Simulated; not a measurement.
# Zn5CdS6: a closer look at a trial structure, part 2 of 3

This session takes a relaxed cell of Zn5CdS6 and sets out to compute bands, density of states and charges, tighten the relaxation and test it by its phonons.

DFT PBE, scalar-relativistic, plane waves, PAW. The steps go on from the part before.

## 4. Relaxing to 0.001 eV/Å, on the response runs' mesh and smearing

Contents of input.yaml:

```yaml
crystal:
  lattice:
    - [3.8966467503, 0.0, 0.0]
    - [-1.9483233752, 3.3745950754, 0.0]
    - [0.0, 0.0, 19.2285110537]
  atoms:
    - { symbol: Zn, position: [0.0, 0.0, 0.008870666] }
    - { symbol: Zn, position: [0.6666666667, 0.3333333333, 0.6578969578] }
    - { symbol: Zn, position: [0.0, 0.0, 0.495594546] }
    - { symbol: Zn, position: [0.3333333333, 0.6666666667, 0.3332873536] }
    - { symbol: Zn, position: [0.6666666667, 0.3333333333, 0.1709536512] }
    - { symbol: Cd, position: [0.3333333333, 0.6666666667, 0.830471769] }
    - { symbol: S, position: [0.0, 0.0, 0.8869467851] }
    - { symbol: S, position: [0.3333333333, 0.6666666667, 0.6979999427] }
    - { symbol: S, position: [0.6666666667, 0.3333333333, 0.5354545038] }
    - { symbol: S, position: [0.0, 0.0, 0.3731581238] }
    - { symbol: S, position: [0.3333333333, 0.6666666667, 0.2108536073] }
    - { symbol: S, position: [0.6666666667, 0.3333333333, 0.0485120936] }
basis:
  ecutwfc: 420
kpoints:
  mp_grid: { grid: [12, 12, 2] }
hamiltonian:
  xc: pbe
scf:
  occupations: { method: fixed }
output:
  forces: true
  stress: true
  eigenvalues: true
relax:
  adjacent_minimum: "off"
  f_tol: 0.001
  max_steps: 60
  cell: { stress_tol: 0.01 }
```

Command:

```bash
$ dft run input.yaml --threads 4 --pin off --max-ram 8192MiB --backend cpu --events-out ev --progress --plain --runs-dir out
```

The program printed:

```text
Warning: RAYON_NUM_THREADS=4 ignored (pool sized by the plan → 4); use --threads N
Engine: dft, x86_64-unknown-linux-gnu
Pseudopotentials: kind: paw
Pseudopotential: Zn, paw, valence charge 12, recommended cutoff 420 eV (normal), Zn.paw
Pseudopotential: Cd, paw, valence charge 20, recommended cutoff 420 eV (normal), Cd.paw
Pseudopotential: S, paw, valence charge 6, recommended cutoff 420 eV (normal), S.paw
Functional definition: PBE
  parameter kappa = 0.804
  parameter beta = 0.06672455060314922
  exchange = pbe_x(kappa = kappa, mu = beta*pi^2/3)
  correlation = pbe_c(beta = beta)
Crystal: 12 atoms, lattice volume = 252.847 Å³
Basis set: ecut = 420 eV, 5021 PW (Γ), exchange–correlation on 54×54×270 points (8 copies of the dense FFT grid, shifted against one another)
Bands: 70, of which v1, the nominal top of the filled ones, is band 58 counted from 1 (57 counted from 0)
Symmetry: 6 space group operations
Space group: P3m1 (ITA 156), of the structure as read, at distance tolerance 6.3e-5 Å
k-points: 38 of 288 (time reversal used)
Non-local potential: Zn, projectors of the file, l = 0: 2, l = 1: 2, l = 2: 3, l = 3: 1
Non-local potential: Cd, projectors of the file, l = 0: 3, l = 1: 2, l = 2: 2, l = 3: 1
Non-local potential: S, projectors of the file, l = 0: 2, l = 1: 2, l = 2: 2
PAW form: soft (Blöchl's): semilocal exchange-correlation on the pseudo side does not see the compensation charge
PAW one-centre angular grid: Zn, 590 points (default); XC on 64 Gauss nodes
PAW one-centre angular grid: Cd, 590 points (default); XC on 64 Gauss nodes
PAW one-centre angular grid: S, 110 points (default); XC on 64 Gauss nodes
Initial density: superposition of atomic densities (neutral atoms: chi_scale 0, normalization atom), corrected by the library's trained network
Initial wavefunctions: pseudopotential atomic-orbital guess
Functional: x = pbe(κ = 0.804, μ = 0.2195149727645171), c = pbe(β = 0.06672455060314922)
SCF iter   1: F=—  HF=-30271.301739 eV  |F-HF|=—  |Δ(HF+E_count)|=         —  Δρ=7.29e-4  dr2=5.65e-3  ethr=1.77e-3  ⟨swp⟩=4.9  Hψ=8354  notcnv=0  defer=328
preconditioner: auto → Resta (q_TF=auto, 2.396 Å⁻¹)  ε∞=6.3  [insulator: Δε(μ)=1.472 eV  Ē_g=10.545 eV  n_scr=68 (ndim 8)  ℏωp=24.3 eV  f_vac=0.048  ε∞_Penn≈6.3]
SCF iter   2: F=—  HF=-30271.304137 eV  |F-HF|=—  |Δ(HF+E_count)|=   2.40e-3  Δρ=4.84e-4  dr2=1.50e-3  ethr=4.87e-6  ⟨swp⟩=2.5  Hψ=5265  notcnv=0  defer=380
SCF iter   3: F=—  HF=-30271.304245 eV  |F-HF|=—  |Δ(HF+E_count)|=   1.08e-4  Δρ=3.97e-4  dr2=3.10e-4  ethr=1.29e-6  ⟨swp⟩=2.0  Hψ=4178  notcnv=0  defer=380
SCF iter   4: F=—  HF=-30271.304098 eV  |F-HF|=—  |Δ(HF+E_count)|=   1.47e-4  Δρ=9.97e-5  dr2=5.17e-5  ethr=2.67e-7  ⟨swp⟩=2.0  Hψ=4078  notcnv=0  defer=324
SCF iter   5: F=—  HF=-30271.303864 eV  |F-HF|=—  |Δ(HF+E_count)|=   2.33e-4  Δρ=4.51e-5  dr2=1.13e-5  ethr=4.46e-8  ⟨swp⟩=2.0  Hψ=4294  notcnv=0  defer=238
SCF iter   6: F=—  HF=-30271.303867 eV  |F-HF|=—  |Δ(HF+E_count)|=   2.32e-6  Δρ=1.71e-5  dr2=9.35e-7  ethr=9.73e-9  ⟨swp⟩=2.0  Hψ=4394  notcnv=0  defer=243
SCF iter   7: F=—  HF=-30271.303867 eV  |F-HF|=—  |Δ(HF+E_count)|=   5.17e-7  Δρ=1.04e-5  dr2=2.20e-7  ethr=8.06e-10  ⟨swp⟩=2.0  Hψ=4634  notcnv=0  defer=244
SCF iter   8: F=-30271.303867 eV  HF=-30271.303867 eV  |F-HF|=1.05e-7  |Δ(HF+E_count)|=   1.06e-7  Δρ=6.40e-6  dr2=7.40e-8  ethr=8.62e-11  ⟨swp⟩=15.1  Hψ=14842  notcnv=0
SCF 1 converged in 8 iterations: F = -30271.303867 eV  dr2 = 7.40e-8
relax step   1: F+E_penalty+E_count = -30271.30386718 eV  Δ(F+E_penalty+E_count) = +0.000e0 eV  max|allowed force component| = 6.573e-3 eV/Å  Δτ_max = 0.0000 Å  P = +0.001 GPa  Ω = 252.847 Å³  (8 SCF iters, dr2 threshold 1.00e-7 eV, accepted)
Crystal: 12 atoms, lattice volume = 252.853 Å³
Initial density: handed on by an earlier stage of this run
Initial wavefunctions: those handed on with the density
iter 1 solved again at ethr=1.47e-9 eV; its pass at ethr=3.10e-3 eV (dr2=1.70e-6 eV) is discarded
SCF iter   1: F=—  HF=-30271.304196 eV  |F-HF|=—  |Δ(HF+E_count)|=         —  Δρ=3.79e-5  dr2=1.96e-6  ethr=1.47e-9  ⟨swp⟩=2.4  Hψ=9741  notcnv=0  defer=192
preconditioner: auto → Resta (q_TF=auto, 2.396 Å⁻¹)  ε∞=6.3  [insulator: Δε(μ)=1.535 eV  Ē_g=10.526 eV  n_scr=68 (ndim 8)  ℏωp=24.3 eV  f_vac=0.046  ε∞_Penn≈6.3]
SCF iter   2: F=—  HF=-30271.303879 eV  |F-HF|=—  |Δ(HF+E_count)|=   3.17e-4  Δρ=1.93e-5  dr2=5.26e-7  ethr=1.47e-9  ⟨swp⟩=2.0  Hψ=4105  notcnv=0  defer=192
SCF iter   3: F=—  HF=-30271.303879 eV  |F-HF|=—  |Δ(HF+E_count)|=   1.70e-9  Δρ=8.49e-6  dr2=1.30e-7  ethr=4.53e-10  ⟨swp⟩=2.0  Hψ=4288  notcnv=0  defer=192
SCF iter   4: F=—  HF=-30271.303879 eV  |F-HF|=—  |Δ(HF+E_count)|=   4.43e-8  Δρ=2.59e-6  dr2=2.81e-8  ethr=1.12e-10  ⟨swp⟩=2.0  Hψ=4115  notcnv=0  defer=192
SCF iter   5: F=-30271.303879 eV  HF=-30271.303879 eV  |F-HF|=7.42e-10  |Δ(HF+E_count)|=   4.91e-9  Δρ=7.20e-7  dr2=2.22e-9  ethr=2.33e-12  ⟨swp⟩=7.6  Hψ=13798  notcnv=0
SCF 2 converged in 5 iterations: F = -30271.303879 eV  dr2 = 2.22e-9
relax step   2: F+E_penalty+E_count = -30271.30387860 eV  Δ(F+E_penalty+E_count) = -1.143e-5 eV  max|allowed force component| = 3.706e-3 eV/Å  Δτ_max = 0.0006 Å  P = +0.001 GPa  Ω = 252.853 Å³  energy of the carried Pulay correction = -1.925e-6 eV  (5 SCF iters, dr2 threshold 2.70e-9 eV, accepted)
Crystal: 12 atoms, lattice volume = 252.860 Å³
iter 1 solved again at ethr=2.02e-9 eV; its pass at ethr=3.10e-3 eV (dr2=2.34e-6 eV) is discarded
SCF iter   1: F=—  HF=-30271.304199 eV  |F-HF|=—  |Δ(HF+E_count)|=         —  Δρ=3.77e-5  dr2=2.51e-6  ethr=2.02e-9  ⟨swp⟩=2.6  Hψ=9498  notcnv=0  defer=192
preconditioner: auto → Resta (q_TF=auto, 2.396 Å⁻¹)  ε∞=6.3  [insulator: Δε(μ)=1.535 eV  Ē_g=10.525 eV  n_scr=68 (ndim 8)  ℏωp=24.3 eV  f_vac=0.046  ε∞_Penn≈6.3]
SCF iter   2: F=—  HF=-30271.303881 eV  |F-HF|=—  |Δ(HF+E_count)|=   3.18e-4  Δρ=1.89e-5  dr2=6.77e-7  ethr=2.02e-9  ⟨swp⟩=2.3  Hψ=4238  notcnv=0  defer=192
SCF iter   3: F=—  HF=-30271.303881 eV  |F-HF|=—  |Δ(HF+E_count)|=   1.12e-7  Δρ=3.55e-6  dr2=3.83e-8  ethr=5.83e-10  ⟨swp⟩=2.0  Hψ=4102  notcnv=0  defer=192
SCF iter   4: F=—  HF=-30271.303881 eV  |F-HF|=—  |Δ(HF+E_count)|=   1.13e-8  Δρ=3.60e-6  dr2=2.20e-8  ethr=3.30e-11  ⟨swp⟩=2.0  Hψ=4124  notcnv=0  defer=192
SCF iter   5: F=—  HF=-30271.303881 eV  |F-HF|=—  |Δ(HF+E_count)|=   1.12e-8  Δρ=6.16e-7  dr2=1.53e-9  ethr=1.89e-11  ⟨swp⟩=2.0  Hψ=4080  notcnv=0  defer=192
SCF iter   6: F=-30271.303881 eV  HF=-30271.303881 eV  |F-HF|=1.46e-10  |Δ(HF+E_count)|=  6.26e-10  Δρ=2.49e-7  dr2=2.26e-10  ethr=1.00e-12  ⟨swp⟩=8.3  Hψ=12372  notcnv=0
SCF 3 converged in 6 iterations: F = -30271.303881 eV  dr2 = 2.26e-10
relax step   3: F+E_penalty+E_count = -30271.30388082 eV  Δ(F+E_penalty+E_count) = -2.217e-6 eV  max|allowed force component| = 1.772e-3 eV/Å  Δτ_max = 0.0006 Å  P = -0.002 GPa  Ω = 252.860 Å³  energy of the carried Pulay correction = -4.660e-6 eV  (6 SCF iters, dr2 threshold 8.58e-10 eV, accepted)
Crystal: 12 atoms, lattice volume = 252.852 Å³
iter 1 solved again at ethr=3.38e-10 eV; its pass at ethr=3.10e-3 eV (dr2=3.92e-7 eV) is discarded
SCF iter   1: F=—  HF=-30271.304201 eV  |F-HF|=—  |Δ(HF+E_count)|=         —  Δρ=1.52e-5  dr2=4.23e-7  ethr=3.38e-10  ⟨swp⟩=2.1  Hψ=9654  notcnv=0  defer=55
SCF iter   2: F=—  HF=-30271.303885 eV  |F-HF|=—  |Δ(HF+E_count)|=   3.16e-4  Δρ=7.69e-6  dr2=1.04e-7  ethr=3.38e-10  ⟨swp⟩=2.0  Hψ=4497  notcnv=0  defer=55
SCF iter   3: F=—  HF=-30271.303885 eV  |F-HF|=—  |Δ(HF+E_count)|=   1.30e-8  Δρ=2.10e-6  dr2=1.17e-8  ethr=8.93e-11  ⟨swp⟩=2.0  Hψ=4100  notcnv=0  defer=55
SCF iter   4: F=—  HF=-30271.303885 eV  |F-HF|=—  |Δ(HF+E_count)|=   1.01e-9  Δρ=1.25e-6  dr2=4.10e-9  ethr=1.01e-11  ⟨swp⟩=2.0  Hψ=4081  notcnv=0  defer=55
SCF iter   5: F=—  HF=-30271.303885 eV  |F-HF|=—  |Δ(HF+E_count)|=   1.41e-9  Δρ=3.15e-7  dr2=6.34e-10  ethr=3.53e-12  ⟨swp⟩=2.0  Hψ=4072  notcnv=0  defer=55
SCF iter   6: F=-30271.303885 eV  HF=-30271.303885 eV  |F-HF|=7.28e-12  |Δ(HF+E_count)|=  2.91e-11  Δρ=1.38e-7  dr2=9.67e-11  ethr=1.00e-12  ⟨swp⟩=7.4  Hψ=12068  notcnv=0
SCF 4 converged in 6 iterations: F = -30271.303885 eV  dr2 = 9.67e-11
relax step   4: F+E_penalty+E_count = -30271.30388481 eV  Δ(F+E_penalty+E_count) = -3.986e-6 eV  max|allowed force component| = 3.717e-4 eV/Å  Δτ_max = 0.0003 Å  P = +0.001 GPa  Ω = 252.852 Å³  energy of the carried Pulay correction = -1.667e-6 eV  (6 SCF iters, dr2 threshold 1.96e-10 eV, accepted)
Initial wavefunctions: pseudopotential atomic-orbital guess (no wavefunctions were taken with the density)
iter 1 solved again at ethr=1.09e-7 eV; its pass at ethr=3.10e-3 eV (dr2=1.27e-4 eV) is discarded
SCF iter   1: F=—  HF=-30271.304099 eV  |F-HF|=—  |Δ(HF+E_count)|=         —  Δρ=1.47e-6  dr2=3.14e-9  ethr=1.09e-7  ⟨swp⟩=3.1  Hψ=15687  notcnv=0  defer=379
eigensolver tolerance schedule: the retry pair's looser diagonalisation over-reported the residual by 40336.65 of it (diagonalisation noise at an unbounded share of the residual, at the tolerance the schedule requests for it); recorded, not acted on — ethr = c·dr2/N_el stays at c = 1.0e-1
preconditioner: auto → Resta (q_TF=auto, 2.396 Å⁻¹)  ε∞=6.3  [insulator: Δε(μ)=1.535 eV  Ē_g=10.543 eV  n_scr=68 (ndim 8)  ℏωp=24.3 eV  f_vac=0.046  ε∞_Penn≈6.3]
SCF iter   2: F=—  HF=-30271.303875 eV  |F-HF|=—  |Δ(HF+E_count)|=   2.25e-4  Δρ=1.25e-6  dr2=2.39e-9  ethr=2.71e-12  ⟨swp⟩=3.1  Hψ=6849  notcnv=0  defer=333
SCF iter   3: F=—  HF=-30271.303875 eV  |F-HF|=—  |Δ(HF+E_count)|=  7.31e-10  Δρ=6.47e-7  dr2=6.53e-10  ethr=2.06e-12  ⟨swp⟩=2.0  Hψ=3418  notcnv=0  defer=333
SCF iter   4: F=—  HF=-30271.303875 eV  |F-HF|=—  |Δ(HF+E_count)|=  2.18e-11  Δρ=3.34e-7  dr2=1.66e-10  ethr=1.00e-12  ⟨swp⟩=1.0  Hψ=2468  notcnv=0  defer=333
SCF iter   5: F=—  HF=-30271.303875 eV  |F-HF|=—  |Δ(HF+E_count)|=    0.00e0  Δρ=4.03e-8  dr2=5.17e-12  ethr=1.00e-12  ⟨swp⟩=1.0  Hψ=2468  notcnv=0  defer=333
SCF iter   6: F=-30271.303875 eV  HF=-30271.303875 eV  |F-HF|=1.09e-11  |Δ(HF+E_count)|=  3.64e-12  Δρ=3.47e-8  dr2=2.14e-12  ethr=1.00e-12  ⟨swp⟩=15.6  Hψ=16888  notcnv=0
SCF 5 converged in 6 iterations: F = -30271.303875 eV  dr2 = 2.14e-12
relax step   5: F+E_penalty+E_count = -30271.30387455 eV  Δ(F+E_penalty+E_count) = +1.026e-5 eV  max|allowed force component| = 3.717e-4 eV/Å  Δτ_max = 0.0000 Å  P = +0.001 GPa  Ω = 252.852 Å³  stress off target by 8.44e-4 GPa  SCF on the basis re-selected at this cell (its energy is not comparable with the rows above)  (6 SCF iters)
basis re-selected at this cell: Δ(F+E_penalty+E_count) = +1.026e-5 eV, ΔP = +0.000 GPa vs the last step (what re-selecting the basis moved, of the pressure what is left beyond the Pulay correction that the steps carried, after the strain that the cell walked since its last selection, with what the two solves' SCF thresholds leave and, on support functions, any second-order correction that the steps lacked; it is no measure of the basis error at this ecutwfc). This SCF's stress stands 8.44e-4 GPa from its target on what of the cell is left free (relax.cell.stress_tol is 1.00e-2 GPa) and its largest allowed force component is 3.72e-4 eV/Å (relax.f_tol is 1.00e-3 eV/Å): within both
SCF converged after 6 iterations
Free energy (F): -30271.303875 eV
Harris-Foulkes:  -30271.303875 eV  (|F-HF|=1.09e-11)
Internal energy: -30271.303875 eV  (E = F + TS)
E sigma→0 (E₀):  -30271.303875 eV
Fermi energy:    5.898046 eV
--- Per-component energies (eV) ---
  E_band       = -510.658633
  E_kinetic    = 1799.540187
  E_local      = -14792.639594  (includes V_loc(G=0)·N_el)
  E_nonlocal   = 3277.483716
  E_hartree    = 6384.783283
  E_xc         = -1443.609831
  E_vxc        = -1003.827730  (∫ρ·V_xc dr)
  E_paw        = -16828.487559  (= ΣΔE_a)
  E_vpaw       = -2560.780072  (= ΣTr[D̂ρ^β])
  E_aug_tail   = -0.001723  (compensation charges beyond the density's cutoff)
  E_ewald      = -8668.372353
  E_smearing   = -0.000000  (= −TS)
  E_closure    = 0.000000  (closes the sum)
  Σ components = -30271.303875   (vs F -30271.303875, Δ=0.00e0)
--- Forces (eV/Å), atoms counted from 1 ---
  atom   1  Zn    -0.00000000    -0.00000000    -0.00006225
  atom   2  Zn    -0.00000000    -0.00000000     0.00004524
  atom   3  Zn    -0.00000000    -0.00000000    -0.00002586
  atom   4  Zn     0.00000000    -0.00000000    -0.00006448
  atom   5  Zn    -0.00000000    -0.00000000    -0.00003847
  atom   6  Cd    -0.00000000    -0.00000000    -0.00017926
  atom   7  S      0.00000000     0.00000000    -0.00023328
  atom   8  S      0.00000000     0.00000000     0.00037163
  atom   9  S      0.00000000     0.00000000     0.00007896
  atom  10  S      0.00000000     0.00000000    -0.00002996
  atom  11  S      0.00000000     0.00000000     0.00005088
  atom  12  S      0.00000000     0.00000000     0.00008631
  max |Σ_I F_I| component: 5.50e-7 eV/Å
--- Stress (GPa, compression-positive) ---
        0.000844      -0.000000      -0.000000
        0.000000       0.000844      -0.000000
       -0.000000      -0.000000       0.000755
  P = ⅓ Tr σ = 0.0008 GPa (0.008 kbar)
--- Band table (eV; the first three rows and the last of 38) ---
  k-point 0: bands = ["-95.5280", "-56.6043", "-56.6043", "-56.5938", "-7.1866", "-7.0188", "-6.8798", "-6.5939", "-6.4742", "-6.2632", "-1.8867", "-1.8867", "-1.7836", "-1.4830", "-1.4830", "-0.5564", "-0.5516", "-0.5516", "-0.5037", "-0.5037", "-0.4963", "-0.4712", "-0.4712", "-0.4311", "-0.4311", "-0.4029", "-0.3803", "-0.3803", "-0.3289", "-0.1389", "-0.1389", "-0.1056", "-0.1056", "-0.0663", "-0.0663", "-0.0267", "-0.0267", "-0.0023", "-0.0023", "0.0532", "0.6963", "1.8960", "1.9814", "4.0079", "4.0495", "4.8085", "4.8085", "4.9739", "4.9739", "5.1111", "5.1111", "5.3849", "5.3849", "5.5252", "5.5252", "5.6568", "5.8980", "5.8980", "7.4332", "8.5417", "8.6419", "8.7885", "8.8876", "9.2914", "11.5426", "12.0391", "12.0391", "12.1749", "12.2804", "12.3442"]
  k-point 1: bands = ["-95.5280", "-56.6043", "-56.6043", "-56.5938", "-7.1788", "-7.0521", "-6.8131", "-6.6758", "-6.4185", "-6.2782", "-1.8867", "-1.8867", "-1.7836", "-1.4830", "-1.4830", "-0.5554", "-0.5517", "-0.5517", "-0.5033", "-0.5033", "-0.4923", "-0.4717", "-0.4717", "-0.4430", "-0.4310", "-0.4310", "-0.3803", "-0.3803", "-0.2169", "-0.1389", "-0.1389", "-0.1056", "-0.1056", "-0.0902", "-0.0663", "-0.0663", "-0.0267", "-0.0267", "-0.0023", "-0.0023", "1.0611", "1.1732", "2.9116", "2.9693", "4.8171", "4.8171", "4.9396", "4.9396", "5.0438", "5.1069", "5.1734", "5.1734", "5.3193", "5.3193", "5.5581", "5.5581", "5.8941", "5.8941", "7.8189", "8.0244", "8.7641", "8.8520", "8.9072", "9.3046", "11.5841", "12.0739", "12.0739", "12.1603", "12.2572", "12.2572"]
  k-point 2: bands = ["-95.5280", "-56.6044", "-56.6044", "-56.5938", "-7.1444", "-6.9795", "-6.8432", "-6.5646", "-6.4479", "-6.2427", "-1.8732", "-1.8725", "-1.7709", "-1.4886", "-1.4818", "-0.5563", "-0.5488", "-0.5422", "-0.5018", "-0.4931", "-0.4878", "-0.4690", "-0.4602", "-0.4301", "-0.4201", "-0.3973", "-0.3752", "-0.3685", "-0.3222", "-0.1427", "-0.1398", "-0.1107", "-0.1050", "-0.0719", "-0.0659", "-0.0321", "-0.0267", "-0.0064", "-0.0006", "0.0712", "0.7597", "1.9199", "2.0020", "3.9053", "3.9637", "4.4778", "4.6270", "4.7106", "4.8463", "4.8711", "5.0553", "5.0790", "5.2083", "5.2604", "5.4961", "5.5121", "5.6655", "5.8386", "7.8595", "8.8210", "8.9323", "9.1249", "9.2199", "9.5633", "11.4495", "11.7876", "11.9736", "12.1387", "12.1703", "12.2168"]
  k-point 37: bands = ["-95.5280", "-56.6052", "-56.6051", "-56.5937", "-6.2014", "-6.1972", "-6.1626", "-6.1225", "-6.0842", "-6.0426", "-1.8146", "-1.5510", "-1.5497", "-1.4967", "-1.1520", "-0.4366", "-0.4343", "-0.4095", "-0.3920", "-0.3587", "-0.3574", "-0.3219", "-0.2865", "-0.2809", "-0.2021", "-0.1718", "-0.1492", "-0.1287", "-0.1101", "-0.0885", "-0.0693", "-0.0646", "-0.0507", "-0.0309", "-0.0078", "0.1081", "0.1488", "0.1864", "0.2274", "0.2610", "1.1683", "1.1791", "1.2078", "1.2527", "1.2880", "1.8610", "2.7840", "2.7956", "2.8296", "2.8833", "2.9565", "3.3369", "4.0795", "4.0828", "4.0874", "4.1449", "4.1776", "4.2548", "10.1553", "10.2752", "10.3814", "10.4568", "10.4825", "10.4857", "11.5673", "11.8185", "11.8586", "11.9256", "11.9392", "12.1936"]
--- Relaxed structure (4 steps of the walk, 4 accepted, 1 SCFs on fresh bases) ---
  F+E_penalty+E_count = -30271.30387455 eV   max|allowed force component| = 3.717e-4 eV/Å   (the final SCF, on the basis selected at the relaxed cell)
  cell:  # Å, volume = 252.8520 Å³
    - [3.896987051810247, 2.887007262429837e-11, 9.334807629785151e-32]
    - [-1.9484935259301257, 3.3748897850722632, 8.581548255179542e-21]
    - [8.589438540119121e-32, 4.8897835680513184e-20, 19.225510494103496]
  atoms:
    - { symbol: Zn, position: [-4.173041686428611e-21, -8.346083372749021e-21, 0.008910245450082647] }
    - { symbol: Zn, position: [0.6666666666666665, 0.33333333333333326, 0.6579224985146487] }
    - { symbol: Zn, position: [-3.2463465318098007e-21, -6.492693063534718e-21, 0.4956253361574348] }
    - { symbol: Zn, position: [0.3333333333333333, 0.6666666666666666, 0.3333184746193345] }
    - { symbol: Zn, position: [0.6666666666666665, 0.33333333333333326, 0.17098791031626479] }
    - { symbol: Cd, position: [0.3333333333333333, 0.6666666666666666, 0.8305109703447189] }
    - { symbol: S, position: [2.676982096859692e-21, 5.353964193653705e-21, 0.8869213951117765] }
    - { symbol: S, position: [0.3333333333333333, 0.6666666666666666, 0.6979595383447962] }
    - { symbol: S, position: [0.6666666666666665, 0.33333333333333326, 0.5354173134454302] }
    - { symbol: S, position: [3.7514059303134975e-21, 7.502811860529787e-21, 0.37312254337811224] }
    - { symbol: S, position: [0.3333333333333333, 0.6666666666666666, 0.21082055864795718] }
    - { symbol: S, position: [0.6666666666666665, 0.33333333333333326, 0.04848321556944345] }
```

It took 2.6 min on 4 threads of Intel Xeon at 2.50GHz (Skylake/Cascade Lake), shared host; peak memory 1 GiB.

Relaxation path:

| step | energy from step 1 (eV/cell) | largest force component (eV/Å) | pressure (GPa) | volume (Å³) |
| --- | --- | --- | --- | --- |
| 1 | 0.0000 | 0.0066 | 0.00 | 252.85 |
| 2 | 0.0000 | 0.0037 | 0.00 | 252.85 |
| 3 | 0.0000 | 0.0018 | 0.00 | 252.86 |
| 4 | 0.0000 | 0.0004 | 0.00 | 252.85 |
| 5 | 0.0000 | 0.0004 | 0.00 | 252.85 |

Step 1 is the start. Step 5 repeats the geometry before it on a plane-wave basis chosen anew for that cell, so its energy need not be comparable with the rows above.

|  | before | after | change |
| --- | --- | --- | --- |
| a (Å) | 3.897 | 3.897 | 0.0 % |
| b (Å) | 3.897 | 3.897 | 0.0 % |
| c (Å) | 19.229 | 19.226 | 0.0 % |
| volume (Å³/atom) | 21.07 | 21.07 | 0.0 % |
| shortest distance (Å) | 2.344 | 2.345 | 0.0 % |
| space group (0.01 Å) | P3m1 | P3m1 | same |

The run keeps the 6 symmetry operations of the start, so it could not have lowered the symmetry.

(Part 2 of 3 ends here.)
